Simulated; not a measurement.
# GaGeSe3: a trial structure relaxed

Where does this trial cell of GaGeSe3 go when cell and atoms are let free?

Method: DFT PBE+D3(BJ), scalar-relativistic, plane waves, PAW.

## 1. The starting structure

It takes space group P3m1 (No. 156, trigonal). Conventional cell: a = 3.868 Å, b = 3.868 Å, c = 10.547 Å, α = 90.00°, β = 90.00°, γ = 120.00°. Ga (site symmetry 3m) has 6 Se at 2.69 Å as nearest neighbours. Ge (site symmetry 3m) is surrounded by 3 Se at 2.53 Å. Se (site symmetry 3m) has 3 Ge at 2.53 Å as nearest neighbours. Se (site symmetry 3m) is surrounded by 3 Ga at 2.69 Å.

As a file:

```cif
data_structure
_symmetry_space_group_name_H-M 'P 1'
_symmetry_Int_Tables_number 1
_cell_length_a 3.8676
_cell_length_b 3.8676
_cell_length_c 10.5466
_cell_angle_alpha 90.000
_cell_angle_beta 90.000
_cell_angle_gamma 120.000
_cell_volume 136.63
loop_
_atom_site_label
_atom_site_type_symbol
_atom_site_fract_x
_atom_site_fract_y
_atom_site_fract_z
_atom_site_occupancy
Ga1 Ga 0.33333 0.66667 0.55469 1
Ge1 Ge 0.00000 0.00000 0.00000 1
Se1 Se 0.33333 0.66667 0.11364 1
Se2 Se 0.66667 0.33333 0.69706 1
Se3 Se 0.00000 0.00000 0.41231 1
```

The cell is invented: two kinds of sheet stacked in turn (P3m1, No. 156). Its size is a rough estimate.

## 2. The guess as it stands, on a coarse mesh

input.yaml reads:

```yaml
crystal:
  lattice:
    - [3.86762001, 0.0, 0.0]
    - [-1.93381001, 3.34945718, 0.0]
    - [0.0, 0.0, 10.54664023]
  atoms:
    - { symbol: Ga, position: [0.33333333, 0.66666667, 0.5546861] }
    - { symbol: Ge, position: [0.0, 0.0, 0.0] }
    - { symbol: Se, position: [0.33333333, 0.66666667, 0.11363897] }
    - { symbol: Se, position: [0.66666667, 0.33333333, 0.69705992] }
    - { symbol: Se, position: [0.0, 0.0, 0.41231228] }
basis:
  ecutwfc: 420
kpoints:
  mp_grid: { grid: [6, 6, 2] }
hamiltonian:
  xc: pbe
  dispersion: d3bj
scf:
  occupations: { method: gaussian, width: 0.1 }
  lower_state_search: "off"
output:
  forces: true
  stress: true
  eigenvalues: true
```

The run is started by

```bash
$ dft run input.yaml --threads 1 --pin off --max-ram 2560MiB --backend cpu --events-out ev --progress --plain --runs-dir out
```

The program printed, cut to the lines that bear on the results:

```text
[...]
SCF converged after 8 iterations
Free energy (F): -24487.443873 eV
[...]
E sigma→0 (E₀):  -24487.429380 eV
Entropy (-TS):   -0.028986 eV (-5.797 meV/atom)
Fermi energy:    5.847499 eV
[...]
--- Forces (eV/Å), atoms counted from 1 ---
  atom   1  Ga     0.00000000    -0.00000000    -0.01158003
  atom   2  Ge    -0.00000000     0.00000000    -1.43456821
  atom   3  Se     0.00000000    -0.00000000     1.17404017
  atom   4  Se    -0.00000000     0.00000000    -0.03911397
  atom   5  Se     0.00000000    -0.00000000     0.31137365
[...]
--- Stress (GPa, compression-positive) ---
       -5.136238      -0.000000      -0.000000
       -0.000000      -5.136238       0.000000
       -0.000000       0.000000      -2.494016
  P = ⅓ Tr σ = -4.2555 GPa (-42.555 kbar)
--- Band table (eV; the first three rows and the last of 14) ---
[...]
```

It took 13 s on 1 thread of Arm Neoverse N1, shared host; peak memory 0.38 GiB.

From the probe: pressure -4.3 GPa, largest force 1.43 eV/Å, gap on this mesh none (metal). A guess like this is first relaxed loosely on the coarse mesh.

(Continued in part 2 of 4.)
